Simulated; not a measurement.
**C₂H₆GeOS: trial inputs and their diagnosis**

Aim: try 3 inputs for C₂H₆GeOS as typed, read how each ends, and find what has to change.

Program: an electronic-structure code, Gaussian basis. Level of theory: the settings change from run to run. These are calculated values, not measurements.

## 1. The relaxed structure

The structure was relaxed beforehand with PBE0-D4 in a triple-zeta def2 set.

SMILES `C=[CH][GeH]([OH])[SH]`, 11 atoms, charge 0, spin multiplicity 1.

Atoms are counted from 1 here; the program's logs count them from 0.

Bond lengths: C1–C2 1.327 Å, C1–H6 1.086 Å, C1–H7 1.085 Å, C2–Ge3 1.925 Å, C2–H8 1.087 Å, Ge3–O4 1.780 Å, Ge3–S5 2.225 Å, Ge3–H9 1.539 Å, O4–H10 0.960 Å, S5–H11 1.344 Å. Angles: C2–C1–H6 121.6°, C2–C1–H7 121.5°, H6–C1–H7 116.9°, C1–C2–Ge3 121.4°, C1–C2–H8 120.3°, Ge3–C2–H8 118.3°, C2–Ge3–O4 104.0°, C2–Ge3–S5 112.4°, C2–Ge3–H9 115.4°, O4–Ge3–S5 110.1°, O4–Ge3–H9 110.9°, S5–Ge3–H9 104.2°, Ge3–O4–H10 111.9°, Ge3–S5–H11 93.6°.

As a file:

```mol
C2H6GeOS
  3D, bonds by distance, orders not assigned

 11 10  0  0  0  0  0  0  0  0999 V2000
   -1.4984    0.3683    1.0981 C   0  0
   -0.6848   -0.6258    0.7636 C   0  0
    0.9898   -0.2940   -0.1253 Ge  0  0
    1.0980    1.4819   -0.1908 O   0  0
    1.0398   -1.1401   -2.1828 S   0  0
   -2.4488    0.1847    1.5915 H   0  0
   -1.2427    1.4031    0.8940 H   0  0
   -0.9600   -1.6555    0.9754 H   0  0
    2.2309   -0.8936    0.5593 H   0  0
    1.7172    1.7777   -0.8620 H   0  0
   -0.1756   -0.6636   -2.5003 H   0  0
  1  2  8  0
  2  3  8  0
  3  4  8  0
  3  5  8  0
  1  6  8  0
  1  7  8  0
  2  8  8  0
  3  9  8  0
  4 10  8  0
  5 11  8  0
M  END
```

## 2. Attempt 1

File in.yaml:

```yaml
crystal:
  periodic: [false, false, false]
  atoms:
    - {symbol: C, position_ang: [-2.831503, 0.695931, 2.075133]}
    - {symbol: C, position_ang: [-1.294043, -1.182622, 1.442970]}
    - {symbol: Ge, position_ang: [1.870415, -0.555507, -0.236863]}
    - {symbol: O, position_ang: [2.074836, 2.800394, -0.360579]}
    - {symbol: S, position_ang: [1.964851, -2.154538, -4.124812]}
    - {symbol: H, position_ang: [-4.627595, 0.349041, 3.007484]}
    - {symbol: H, position_ang: [-2.348356, 2.651517, 1.689429]}
    - {symbol: H, position_ang: [-1.814164, -3.128530, 1.843190]}
    - {symbol: H, position_ang: [4.215713, -1.688721, 1.057001]}
    - {symbol: H, position_ang: [3.245059, 3.359296, -1.628954]}
    - {symbol: H, position_ang: [-0.331816, -1.253978, -4.724882]}
basis:
  gaussian: {orbitals: cc-pVTZ-DK}
hamiltonian: {xc: {name: revPBE}, dispersion: d4}
```

Started as:

```sh
dft run in.yaml --threads 4 --pin off --events-out ev --progress --plain --max-ram 10444MiB
```

Output:

```text
Functional definition: revPBE
  name "revPBE"
  cite "Zhang & Yang, Phys. Rev. Lett. 80, 890 (1998) doi:10.1103/PhysRevLett.80.890"
  cite "Perdew, Burke & Ernzerhof, Phys. Rev. Lett. 77, 3865 (1996) doi:10.1103/PhysRevLett.77.3865"
  parameter kappa = 1.245
  parameter beta = 0.06672455060314922
  exchange = pbe_x(kappa = kappa, mu = beta*pi^2/3)
  correlation = pbe_c(beta = beta)
1500 factors; their error is unknown
mean field evaluation 1: about -72129.5334 eV, gradient 9.5e1 eV
mean field evaluation 2: about -71055.7117 eV, gradient 2.7e2 eV
mean field evaluation 4: about -71590.1809 eV, gradient 2.5e2 eV
mean field evaluation 8: about -72159.1674 eV, gradient 6.3e0 eV
mean field evaluation 16: about -72159.6637 eV, gradient 3.0e-3 eV
mean field evaluation 32: about -72148.6874 eV, gradient 5.0e1 eV
mean field evaluation 64: about -72159.5952 eV, gradient 1.1e0 eV
mean field evaluation 96: about -72156.9901 eV, gradient 1.2e1 eV
mean field evaluation 128: about -72159.4391 eV, gradient 7.4e0 eV
mean field evaluation 160: about -72127.5393 eV, gradient 9.4e1 eV
mean field evaluation 192: about -72157.2126 eV, gradient 1.3e1 eV
mean field evaluation 224: about -72159.0438 eV, gradient 6.7e0 eV
mean field -72159.66455003 eV, -2651.8187606363 hartree, gradient 7.9e-6 eV, S^2 0.000000; 15 other end points of the search recorded, 0 dependent functions left out
reference -72159.66463842 eV, -2651.8187638844 hartree; 37, 37 occupied and 214, 214 virtual orbitals, 1500 factors
Total energy: -72160.09925048 eV, -2651.8347355829 hartree
Relativity: scalar
```

Run time: 9.5 s. Hardware: 4 threads of AMD EPYC 9R45, shared host; peak memory 0.56 GiB.

What is wrong: It ended without an error, which proves nothing about the input. The coordinates are in bohr but typed as ångström. The shortest distance is 1.81 Å (O4–H10), against 0.96 Å in the relaxed molecule. Its energy is no property of the relaxed molecule. To mend it, take the coordinates from the file in ångström.

## 3. Attempt 2

File in.yaml:

```yaml
crystal:
  periodic: [false, false, false]
  atoms:
    - {symbol: C, position_ang: [-1.678170, 0.412463, 1.229886]}
    - {symbol: C, position_ang: [-0.766951, -0.700914, 0.855217]}
    - {symbol: Ge, position_ang: [1.108554, -0.329237, -0.140383]}
    - {symbol: O, position_ang: [1.229710, 1.659733, -0.213707]}
    - {symbol: S, position_ang: [1.164524, -1.276948, -2.444686]}
    - {symbol: H, position_ang: [-2.742675, 0.206869, 1.782471]}
    - {symbol: H, position_ang: [-1.391820, 1.571496, 1.001288]}
    - {symbol: H, position_ang: [-1.075215, -1.854212, 1.092419]}
    - {symbol: H, position_ang: [2.498562, -1.000868, 0.626462]}
    - {symbol: H, position_ang: [1.923276, 1.990982, -0.965446]}
    - {symbol: H, position_ang: [-0.196660, -0.743205, -2.800335]}
basis:
  gaussian: {orbitals: STO-3G, final_grid: {core_spheres: 20, valence_spheres: 16, degree: 47}}
magnetization: {spin_polarized: true, initial_magnetization: 1}
hamiltonian: {xc: {name: wB97M-V}, pseudopotentials: {relativity: none}}
accuracy: high
```

Same command.

Output:

```text
Error: a molecule whose nuclei and cores have a total charge of 74 cannot have a net charge of 0 together with 1 unpaired electrons
```

It took 0.05 s on 4 threads of AMD EPYC 9R45, shared host.

Diagnosis: The program refused the input. The number of unpaired electrons doesn't fit the electron count. Its coordinates are also moved off the relaxed structure (shortest distance 1.08 Å, against 0.96 Å), and have to be restored too. Fix: make charge and initial_magnetization agree: an even electron count takes an even number of unpaired electrons.

## 4. Attempt 3

File in.yaml:

```yaml
crystal:
  periodic: [false, false, false]
  atoms:
    - {symbol: C, position_ang: [-1.567514, 0.330963, 1.053742]}
    - {symbol: D, position_ang: [-0.623622, -0.663256, 0.727973]}
    - {symbol: Ge, position_ang: [0.942608, -0.287881, -0.196632]}
    - {symbol: O, position_ang: [0.984866, 1.448620, -0.221345]}
    - {symbol: S, position_ang: [1.105294, -1.069481, -2.238360]}
    - {symbol: H, position_ang: [-2.409034, 0.147668, 1.591287]}
    - {symbol: H, position_ang: [-1.171311, 1.511648, 0.872457]}
    - {symbol: H, position_ang: [-1.008737, -1.582698, 0.878383]}
    - {symbol: H, position_ang: [2.183440, -0.836406, 0.691026]}
    - {symbol: H, position_ang: [1.695284, 1.675793, -0.861208]}
    - {symbol: H, position_ang: [-0.180812, -0.685139, -2.463276]}
basis:
  gaussian: {orbitals: ANO-RCC-VTZP, final_grid: {core_spheres: 8, valence_spheres: 7, degree: 23}}
hamiltonian: {xc: {name: HF}}
accuracy: high
```

Same command.

Output:

```text
Error: YAML parse error: error: line 5 column 16: `D` is not an element symbol (H … Og, case-exact)
 --> <input>:5:16
  |
3 |   atoms:
4 |     - {symbol: C, position_ang: [-1.567514, 0.330963, 1.053742]}
5 |     - {symbol: D, position_ang: [-0.623622, -0.663256, 0.727973]}
  |                ^ `D` is not an element symbol (H … Og, case-exact)
6 |     - {symbol: Ge, position_ang: [0.942608, -0.287881, -0.196632]}
7 |     - {symbol: O, position_ang: [0.984866, 1.448620, -0.221345]}
  |
```

It took 0.05 s on 4 threads of AMD EPYC 9R45, shared host.

Diagnosis: The program refused the input. An element symbol is wrong. Its coordinates are also moved off the relaxed structure (shortest distance 0.98 Å, against 0.96 Å), and have to be restored too. To mend it, correct the symbol.

## 5. How the tries ended

```tsv
attempt	level	ended	cause	time
1	revPBE/cc-pVTZ-DK	converged	the coordinates are in bohr but typed as ångström	9.5 s
2	wB97M-V/STO-3G	refused	the number of unpaired electrons doesn't fit the electron count	0.05 s
3	HF/ANO-RCC-VTZP	refused	an element symbol is wrong	0.05 s
```

In words: 1 converged, 2 refused. A refusal costs next to no computing time. The dangerous case is the input that converges on a wrong geometry, charge, spin, basis or grid: often only a look at the input shows it.
